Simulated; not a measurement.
# TiAl2: the cost of one run

Method: DFT PBE, scalar-relativistic, plane waves, PAW.

3 further runs of the same task are left out: 3 set aside as unsound or not needed.

### Step 1. The starting structure

Symmetry: Fddd, No. 70, orthorhombic system. Conventional cell: a = 4.808 Å, b = 8.270 Å, c = 8.559 Å, α = 90.00°, β = 90.00°, γ = 90.00°. Around Ti (site symmetry 222) lie 10 Si at 2.56 to 2.79 Å. Around Si (site symmetry 2) lie 5 Si at 2.53 to 2.80 Å and 5 Ti at 2.56 to 2.79 Å.

Structure file:

```
Ti Si
1.0
     0.00000    4.13518    4.27960
     2.40387    0.00000    4.27960
     2.40387    4.13518    0.00000
Ti Si
2 4
Direct
  0.75000 0.75000 0.75000
  0.50000 0.50000 0.50000
  0.08682 0.41318 0.08682
  0.41318 0.08682 0.41318
  0.16318 0.83682 0.16318
  0.83682 0.16318 0.83682
```

It is the result of an earlier relaxation at this level (volume 14.18 Å³/atom; gap on the mesh: none (metal)).

### Step 2. Swap Si → Al

The start of TiAl2: fractional positions of relaxed TiSi2, cell scaled by 1.035, a guess from tabulated radii.

### Step 3. A first look at the start (TiAl2)

input.yaml

```yaml
crystal:
  lattice:
    - [0.0, 4.2793349434, 4.4287858296]
    - [2.4876685972, 0.0, 4.4287858296]
    - [2.4876685972, 4.2793349434, 0.0]
  atoms:
    - { symbol: Ti, position: [0.75, 0.75, 0.75] }
    - { symbol: Ti, position: [0.5, 0.5, 0.5] }
    - { symbol: Al, position: [0.0868244587, 0.4131755413, 0.0868244587] }
    - { symbol: Al, position: [0.4131755413, 0.0868244587, 0.4131755413] }
    - { symbol: Al, position: [0.1631755413, 0.8368244587, 0.1631755413] }
    - { symbol: Al, position: [0.8368244587, 0.1631755413, 0.8368244587] }
basis:
  ecutwfc: 420
kpoints:
  mp_grid: { grid: [6, 6, 6] }
hamiltonian:
  xc: pbe
scf:
  occupations: { method: gaussian, width: 0.1 }
output:
  forces: true
  stress: true
  eigenvalues: true
```

The run is started by

```sh
$ dft run input.yaml --threads 1 --pin off --max-ram 2560MiB --backend cpu --events-out ev --progress --plain --runs-dir out
```

**Question.** How long does this run take on 1 thread of Intel Xeon 6975P-C (Granite Rapids), shared host, and how much memory does it need?

About 4.3 s, with a peak of 0.44 GiB.
